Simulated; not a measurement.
# Co3W: how settings move the results

Aim, for Co3W: sweep the k-point mesh shifted by half a step.

Program: an electronic-structure code. Level of theory: DFT r2SCAN, scalar-relativistic, plane waves, PAW. These are calculated values, not measurements.

2 further runs of the same task are left out: 1 that didn't finish, 1 set aside as unsound or not needed. Runs told in other sessions of the task aren't counted.

### 1 The system as given

Symmetry: Pm-3m, No. 221, cubic system. The conventional cell has a = 3.567 Å, b = 3.567 Å, c = 3.567 Å, α = 90.00°, β = 90.00°, γ = 90.00°. Co (site symmetry 4/mmm) is surrounded by 8 Co at 2.52 Å and 4 W at 2.52 Å. W (site symmetry m-3m) has 12 Co at 2.52 Å in its first shell of neighbours.

Structure file:

```xyz
4
Lattice="3.5669 0.0000 0.0000 0.0000 3.5669 0.0000 0.0000 0.0000 3.5669" Properties=species:S:1:pos:R:3 pbc="T T T"
Co    1.7834    1.7834    0.0000
Co    1.7834    0.0000    1.7834
Co    0.0000    1.7834    1.7834
W     0.0000    0.0000    0.0000
```

Source of the structure: the Materials Project (structure only). It is taken as it stands there.

### 2 The base input

input.yaml

```yaml
crystal:
  lattice:
    - [3.5668730067, 0.0, 0.0]
    - [0.0, 3.5668730067, 0.0]
    - [0.0, 0.0, 3.5668730067]
  atoms:
    - { symbol: Co, position: [0.5, 0.5, 0.0], spin: -0.54 }
    - { symbol: Co, position: [0.5, 0.0, 0.5], spin: -0.54 }
    - { symbol: Co, position: [0.0, 0.5, 0.5], spin: -0.54 }
    - { symbol: W, position: [0.0, 0.0, 0.0], spin: 0.21 }
basis:
  ecutwfc: 500
kpoints:
  mp_grid: { grid: [12, 12, 12] }
hamiltonian:
  xc: r2scan
scf:
  occupations: { method: gaussian, width: 0.1 }
output:
  forces: true
  stress: true
  eigenvalues: true
  populations: true
magnetization:
  spin_polarized: true
```

Its results, from an earlier run: -6447.8457 eV/atom at zero smearing, pressure -0.55 GPa, largest force 0.000 eV/Å, no gap on the mesh, site moments Co -0.48 (×3), W +0.18 μB, in 18 SCF cycles and 45 s.

### 3 K-point mesh shifted by half a step set to 6×6×6

input.yaml

```yaml
crystal:
  lattice:
    - [3.5668730067, 0.0, 0.0]
    - [0.0, 3.5668730067, 0.0]
    - [0.0, 0.0, 3.5668730067]
  atoms:
    - { symbol: Co, position: [0.5, 0.5, 0.0], spin: -0.53 }
    - { symbol: Co, position: [0.5, 0.0, 0.5], spin: -0.53 }
    - { symbol: Co, position: [0.0, 0.5, 0.5], spin: -0.53 }
    - { symbol: W, position: [0.0, 0.0, 0.0], spin: 0.2 }
basis:
  ecutwfc: 500
kpoints:
  mp_grid: { grid: [6, 6, 6], shift: [0.5, 0.5, 0.5] }
hamiltonian:
  xc: r2scan
scf:
  occupations: { method: gaussian, width: 0.1 }
output:
  forces: true
  stress: true
  eigenvalues: true
  populations: true
magnetization:
  spin_polarized: true
```

Run with:

```bash
$ dft run input.yaml --threads 1 --pin off --max-ram 2560MiB --backend cpu --events-out ev --progress --plain --runs-dir out
```

### 4 K-point mesh shifted by half a step set to 8×8×8

input.yaml, as its differences from that of step 3:

```diff
@@ -13,3 +13,3 @@
 kpoints:
-  mp_grid: { grid: [6, 6, 6], shift: [0.5, 0.5, 0.5] }
+  mp_grid: { grid: [8, 8, 8], shift: [0.5, 0.5, 0.5] }
 hamiltonian:
```

### 5 K-point mesh shifted by half a step set to 10×10×10

input.yaml, as its differences from that of step 4:

```diff
@@ -13,3 +13,3 @@
 kpoints:
-  mp_grid: { grid: [8, 8, 8], shift: [0.5, 0.5, 0.5] }
+  mp_grid: { grid: [10, 10, 10], shift: [0.5, 0.5, 0.5] }
 hamiltonian:
```

(Steps that only read results are left out.)

What results come out of these runs, taken together? Wanted: largest energy shift, k-point mesh shifted by half a step.

As calculated:

```
                                                 quantity                    value
largest energy shift, k-point mesh shifted by half a step  -1.03 meV/atom at 6×6×6
```

**Reading.** The densest shifted mesh lands 0.71 meV/atom from the base run. The magnetic state reached may not be the lowest one. The runs treat W without spin-orbit coupling. The small moment in this metal comes from r2SCAN alone, which enlarges such moments; no other functional was run here.

Time and hardware: 4 of the runs behind this (r2SCAN single point; inputs of 4 atoms) needed 7.8 to 51 s of wall time each, on one thread of Intel Xeon 6975P-C (Granite Rapids) or Intel Xeon Platinum 8488C (Sapphire Rapids). The hosts were shared, so the times are rough. The program was a development build.
